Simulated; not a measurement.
# Molybdenum dichloride dioxide (MoCl2O2): single points with varied inputs

How do the results and run time of molybdenum dichloride dioxide (MoCl2O2) respond when the settings are drawn wide?

Computed with an electronic-structure code, Gaussian basis. Level: the settings change from run to run.

## Step 1: The molecule

An earlier PBE0-D4 in a triple-zeta def2 set relaxation fixed the geometry. Mo takes a core potential in def2 sets; no spin-orbit term is included.

SMILES `[O]=[Mo](=[O])([Cl])[Cl]`, 5 atoms, charge 0, spin multiplicity 1.

Atoms are counted from 1 here; the program's logs count them from 0.

Bond lengths: O1–Mo2 1.663 Å, Mo2–O3 1.663 Å, Mo2–Cl4 2.242 Å, Mo2–Cl5 2.242 Å. Angles: O1–Mo2–O3 106.8°, O1–Mo2–Cl4 109.6°, O1–Mo2–Cl5 109.6°, O3–Mo2–Cl4 109.6°, O3–Mo2–Cl5 109.6°, Cl4–Mo2–Cl5 111.7°.

## Step 2: HSE06/def2-TZVPD

Set apart from the defaults: unrestricted orbitals, atoms shaken by 0.08 Å, D3(BJ) with three-body dispersion.

Contents of in.yaml:

```yaml
crystal:
  periodic: [false, false, false]
  atoms:
    - {symbol: O, position_ang: [0.104245, -0.223068, 1.659079]}
    - {symbol: Mo, position_ang: [-0.021799, -0.043121, 0.097676]}
    - {symbol: O, position_ang: [1.144824, -1.212649, -0.577652]}
    - {symbol: Cl, position_ang: [-1.968281, -0.692823, -0.621772]}
    - {symbol: Cl, position_ang: [0.484496, 2.082866, -0.493378]}
basis:
  gaussian: {orbitals: def2-TZVPD}
magnetization: {spin_polarized: true, initial_magnetization: 0}
hamiltonian: {xc: {name: HSE06}, dispersion: d3bjatm}
output: {forces: true}
```

Run with:

```
$ dft run in.yaml --threads 4 --pin off --events-out ev --progress --plain --max-ram 10444MiB
```

Standard output:

```text
Functional definition: HSE06
  name "HSE06"
  cite "Heyd, Scuseria & Ernzerhof, J. Chem. Phys. 118, 8207 (2003) doi:10.1063/1.1564060"
  cite "Krukau, Vydrov, Izmaylov & Scuseria, J. Chem. Phys. 125, 224106 (2006) doi:10.1063/1.2404663"
  cite "Heyd & Scuseria, J. Chem. Phys. 120, 7274 (2004) doi:10.1063/1.1668634"
  cite "Ernzerhof & Perdew, J. Chem. Phys. 109, 3313 (1998) doi:10.1063/1.476928"
  cite "Perdew, Burke & Ernzerhof, Phys. Rev. Lett. 77, 3865 (1996) doi:10.1103/PhysRevLett.77.3865"
  parent pbe
  parameter a = 0.25
  parameter omega = 0.11/bohr
  # The whole range is PBE's own exchange, as in plane waves. The composition of these papers is wPBEh.
  exchange = pbe_x - a*pbe_x_sr(omega) + a*exact_x_sr(omega)
  correlation = pbe_c
1362 factors; their error is unknown
93 factors; integrals over basis functions are off by at most 1.5e-5 eV
mean field evaluation 1: about -30974.0073 eV, gradient 6.6e1 eV
mean field evaluation 2: about -30701.2317 eV, gradient 2.4e2 eV
mean field evaluation 4: about -30978.2833 eV, gradient 5.5e1 eV
mean field evaluation 8: about -30989.1252 eV, gradient 9.0e-1 eV
mean field evaluation 16: about -30989.2653 eV, gradient 8.9e-4 eV
mean field -30989.26529455 eV, -1138.8344942962 hartree, gradient 3.4e-5 eV, S^2 0.000000; 0 other end points of the search recorded, 0 dependent functions left out
the calculation of the forces begins
reference -30989.26537048 eV, -1138.8344970867 hartree; 32, 32 occupied and 180, 180 virtual orbitals, 1362 factors
Total energy: -30989.41318600 eV, -1138.8399292069 hartree
Atom 0 at     0.104245    -0.223068     1.659079 Å, force     0.163261    -0.441312     5.748909 eV/Å
Atom 1 at    -0.021799    -0.043121     0.097676 Å, force     4.223651    -2.306196    -7.214378 eV/Å
Atom 2 at     1.144824    -1.212649    -0.577652 Å, force    -2.952657     3.267962     1.651686 eV/Å
Atom 3 at    -1.968281    -0.692823    -0.621772 Å, force    -1.361956    -0.269754    -0.291215 eV/Å
Atom 4 at     0.484496     2.082866    -0.493378 Å, force    -0.072298    -0.250701     0.104999 eV/Å
Dipole moment:    -0.321000     0.217698     0.032739 e Å
```

Wall time 5.5 s (4 threads of Intel Xeon Platinum 8488C, shared host); peak memory 0.87 GiB.

Largest force 8.672 eV/Å, dipole 1.87 D, ⟨S²⟩ 0.000.

## Step 3: BLYP/def2-SVP

Set apart from the defaults: high accuracy.

Contents of in.yaml:

```yaml
crystal:
  periodic: [false, false, false]
  atoms:
    - {symbol: O, position_ang: [0.178188, -0.217299, 1.700268]}
    - {symbol: Mo, position_ang: [0.077576, -0.076575, 0.046328]}
    - {symbol: O, position_ang: [1.234144, -1.086671, -0.592030]}
    - {symbol: Cl, position_ang: [-1.953204, -0.731568, -0.640755]}
    - {symbol: Cl, position_ang: [0.513296, 2.038512, -0.555111]}
basis:
  gaussian: {orbitals: def2-SVP}
hamiltonian: {xc: {name: BLYP}}
accuracy: high
```

The command is unchanged.

Standard output:

```text
Functional definition: BLYP
  name "BLYP"
  cite "Becke, Phys. Rev. A 38, 3098 (1988) doi:10.1103/PhysRevA.38.3098"
  cite "Lee, Yang & Parr, Phys. Rev. B 37, 785 (1988) doi:10.1103/PhysRevB.37.785"
  parameter beta = 0.0042
  parameter a = 0.04918
  parameter b = 0.132
  parameter c = 0.2533
  parameter d = 0.349
  exchange = b88_x(beta = beta)
  correlation = lyp_c(a = a, b = b, c = c, d = d)
1956 factors; integrals over basis functions are off by at most 3.7e-9 eV
mean field evaluation 1: about -30972.1191 eV, gradient 9.6e1 eV
mean field evaluation 2: about -30589.3549 eV, gradient 3.3e2 eV
mean field evaluation 4: about -30982.4057 eV, gradient 5.1e1 eV
mean field evaluation 8: about -30988.8503 eV, gradient 3.2e0 eV
mean field evaluation 16: about -30988.8638 eV, gradient 1.0e-3 eV
mean field -30988.86382327 eV, -1138.8197404990 hartree, gradient 5.2e-8 eV, S^2 0.000000; 0 other end points of the search recorded, 0 dependent functions left out
reference -30988.86387752 eV, -1138.8197424927 hartree; 32, 32 occupied and 63, 63 virtual orbitals, 1956 factors
Total energy: -30988.86387752 eV, -1138.8197424927 hartree
```

It took 2 s on 4 threads of Intel Xeon Platinum 8488C, shared host; peak memory 0.28 GiB.

## Step 4: HSE06/def2-mTZVP

Set apart from the defaults: atoms shaken by 0.03 Å, D3(BJ) with three-body dispersion, high accuracy.

Contents of in.yaml:

```yaml
crystal:
  periodic: [false, false, false]
  atoms:
    - {symbol: O, position_ang: [0.151290, -0.235284, 1.766442]}
    - {symbol: Mo, position_ang: [0.122308, -0.097597, 0.081584]}
    - {symbol: O, position_ang: [1.257960, -1.117383, -0.611524]}
    - {symbol: Cl, position_ang: [-1.941091, -0.698441, -0.659838]}
    - {symbol: Cl, position_ang: [0.504318, 2.039655, -0.595421]}
basis:
  gaussian: {orbitals: def2-mTZVP}
hamiltonian: {xc: {name: HSE06}, dispersion: d3bjatm}
accuracy: high
output: {forces: true}
```

Same command.

Standard output:

```text
Functional definition: HSE06
  name "HSE06"
  cite "Heyd, Scuseria & Ernzerhof, J. Chem. Phys. 118, 8207 (2003) doi:10.1063/1.1564060"
  cite "Krukau, Vydrov, Izmaylov & Scuseria, J. Chem. Phys. 125, 224106 (2006) doi:10.1063/1.2404663"
  cite "Heyd & Scuseria, J. Chem. Phys. 120, 7274 (2004) doi:10.1063/1.1668634"
  cite "Ernzerhof & Perdew, J. Chem. Phys. 109, 3313 (1998) doi:10.1063/1.476928"
  cite "Perdew, Burke & Ernzerhof, Phys. Rev. Lett. 77, 3865 (1996) doi:10.1103/PhysRevLett.77.3865"
  parent pbe
  parameter a = 0.25
  parameter omega = 0.11/bohr
  # The whole range is PBE's own exchange, as in plane waves. The composition of these papers is wPBEh.
  exchange = pbe_x - a*pbe_x_sr(omega) + a*exact_x_sr(omega)
  correlation = pbe_c
2349 factors; integrals over basis functions are off by at most 2.3e-8 eV
124 factors; integrals over basis functions are off by at most 1.2e-9 eV
mean field evaluation 1: about -30972.9622 eV, gradient 9.5e1 eV
mean field evaluation 2: about -30702.7602 eV, gradient 3.4e2 eV
mean field evaluation 4: about -30987.9311 eV, gradient 1.6e1 eV
mean field evaluation 8: about -30988.5022 eV, gradient 3.7e-1 eV
mean field evaluation 16: about -30988.6566 eV, gradient 5.4e-3 eV
mean field -30988.65663774 eV, -1138.8121265710 hartree, gradient 6.3e-8 eV, S^2 0.000000; 0 other end points of the search recorded, 0 dependent functions left out
the calculation of the forces begins
reference -30988.65664413 eV, -1138.8121268059 hartree; 32, 32 occupied and 93, 93 virtual orbitals, 2349 factors
Total energy: -30988.80414006 eV, -1138.8175471815 hartree
Atom 0 at     0.151290    -0.235284     1.766442 Å, force     0.327853    -0.098514    -0.755294 eV/Å
Atom 1 at     0.122308    -0.097597     0.081584 Å, force    -0.772984     0.399256     0.041982 eV/Å
Atom 2 at     1.257960    -1.117383    -0.611524 Å, force     0.097370    -0.050439     0.392147 eV/Å
Atom 3 at    -1.941091    -0.698441    -0.659838 Å, force     0.297909     0.025001     0.129168 eV/Å
Atom 4 at     0.504318     2.039655    -0.595421 Å, force     0.049851    -0.275303     0.191996 eV/Å
Dipole moment:    -0.097695     0.116393    -0.100145 e Å
```

It took 5 s on 4 threads of Intel Xeon Platinum 8488C, shared host; peak memory 0.58 GiB.

Largest force 0.871 eV/Å, dipole 0.87 D.

## Step 5: wB97X/def2-mTZVPP

Contents of in.yaml:

```yaml
crystal:
  periodic: [false, false, false]
  atoms:
    - {symbol: O, position_ang: [0.178188, -0.217299, 1.700268]}
    - {symbol: Mo, position_ang: [0.077576, -0.076575, 0.046328]}
    - {symbol: O, position_ang: [1.234144, -1.086671, -0.592030]}
    - {symbol: Cl, position_ang: [-1.953204, -0.731568, -0.640755]}
    - {symbol: Cl, position_ang: [0.513296, 2.038512, -0.555111]}
basis:
  gaussian: {orbitals: def2-mTZVPP}
hamiltonian: {xc: {name: wB97X}}
```

Same command.

Standard output:

```text
Functional definition: wB97X
  name "wB97X"
  cite "Chai & Head-Gordon, J. Chem. Phys. 128, 084106 (2008) doi:10.1063/1.2834918"
  cite "Becke, J. Chem. Phys. 107, 8554 (1997) doi:10.1063/1.475007"
  parameter omega = 0.3/bohr
  parameter cx = 0.157706
  parameter cx1 = 0.726479
  parameter cx2 = 1.04760
  parameter cx3 = -5.70635
  parameter cx4 = 13.2794
  parameter css1 = -4.33879
  parameter css2 = 18.2308
  parameter css3 = -31.7430
  parameter css4 = 17.2901
  parameter cos1 = 2.37031
  parameter cos2 = -11.3995
  parameter cos3 = 6.58405
  parameter cos4 = -3.78132
  # The coefficients of nought are those of the uniform gas.
  exchange = spin_sum(e_x_unif_sr(omega)*poly(b97_u_x, 1 - cx, cx1, cx2, cx3, cx4)) + cx*exact_x_sr(omega)
      + exact_x_lr(omega)
  correlation = spin_sum(e_c_pw_same_spin*poly(b97_u_same, 1, css1, css2, css3, css4))
      + integral(e_c_pw_opposite_spin*poly(b97_u_opposite, 1, cos1, cos2, cos3, cos4))
1166 factors; their error is unknown
335 factors; integrals over basis functions are off by at most 1.1e-5 eV
mean field evaluation 1: about -30983.5221 eV, gradient 9.7e1 eV
mean field evaluation 2: about -30844.8684 eV, gradient 3.0e2 eV
mean field evaluation 4: about -31000.1523 eV, gradient 6.1e0 eV
mean field evaluation 8: about -31000.2325 eV, gradient 3.8e-1 eV
mean field evaluation 16: about -31000.3481 eV, gradient 8.0e-4 eV
mean field -31000.34814577 eV, -1139.2417815664 hartree, gradient 2.4e-5 eV, S^2 0.000000; 0 other end points of the search recorded, 0 dependent functions left out
reference -31000.34809880 eV, -1139.2417798404 hartree; 32, 32 occupied and 103, 103 virtual orbitals, 1166 factors
Total energy: -31000.34809880 eV, -1139.2417798404 hartree
```

Wall time 2.8 s (4 threads of Intel Xeon Platinum 8488C, shared host); peak memory 0.38 GiB.

## Step 6: r2SCAN/def2-SVP

Set apart from the defaults: atoms shaken by 0.03 Å, D3(BJ) with three-body dispersion.

Contents of in.yaml:

```yaml
crystal:
  periodic: [false, false, false]
  atoms:
    - {symbol: O, position_ang: [0.139121, -0.201390, 1.675516]}
    - {symbol: Mo, position_ang: [0.083777, -0.091162, 0.045331]}
    - {symbol: O, position_ang: [1.233436, -1.117642, -0.600989]}
    - {symbol: Cl, position_ang: [-1.930898, -0.757185, -0.593250]}
    - {symbol: Cl, position_ang: [0.516718, 2.090986, -0.554147]}
basis:
  gaussian: {orbitals: def2-SVP}
hamiltonian: {xc: {name: r2SCAN}, dispersion: d3bjatm}
output: {forces: true}
```

The command is unchanged.

Standard output:

```text
Functional definition: r2SCAN
  name "r2SCAN"
  cite "Furness, Kaplan, Ning, Perdew & Sun, J. Phys. Chem. Lett. 11, 8208 (2020) doi:10.1021/acs.jpclett.0c02405"
  cite "Furness, Kaplan, Ning, Perdew & Sun, J. Phys. Chem. Lett. 11, 9248 (2020) doi:10.1021/acs.jpclett.0c03077"
  parent r2scan
  parameter k0 = 0.174
  parameter k1 = 0.065
  parameter a1 = 4.9479
  exchange = r2scan_x(k0 = k0, k1 = k1, a1 = a1)
  correlation = r2scan_c
979 factors; their error is unknown
mean field evaluation 1: about -30973.8114 eV, gradient 8.6e1 eV
mean field evaluation 2: about -30641.4386 eV, gradient 3.3e2 eV
mean field evaluation 4: about -30984.9007 eV, gradient 3.2e1 eV
mean field evaluation 8: about -30987.2944 eV, gradient 8.3e-1 eV
mean field evaluation 16: about -30987.2508 eV, gradient 8.8e-4 eV
mean field -30987.25078905 eV, -1138.7604625845 hartree, gradient 1.8e-5 eV, S^2 0.000000; 0 other end points of the search recorded, 0 dependent functions left out
the calculation of the forces begins
reference -30987.25081375 eV, -1138.7604634923 hartree; 32, 32 occupied and 63, 63 virtual orbitals, 979 factors
Total energy: -30987.29876897 eV, -1138.7622258140 hartree
Atom 0 at     0.139121    -0.201390     1.675516 Å, force     0.344474    -0.347691     2.472816 eV/Å
Atom 1 at     0.083777    -0.091162     0.045331 Å, force     0.118568     1.457646    -2.318797 eV/Å
Atom 2 at     1.233436    -1.117642    -0.600989 Å, force     0.404557    -0.321167     0.043605 eV/Å
Atom 3 at    -1.930898    -0.757185    -0.593250 Å, force    -0.777444    -0.244236    -0.306079 eV/Å
Atom 4 at     0.516718     2.090986    -0.554147 Å, force    -0.090156    -0.544552     0.108455 eV/Å
Dipole moment:    -0.178768     0.077491    -0.087119 e Å
```

Run time: 1.6 s. Hardware: 4 threads of Intel Xeon Platinum 8488C, shared host.

Largest force 2.741 eV/Å, dipole 1.03 D.

(Continued in part 2 of 2.)
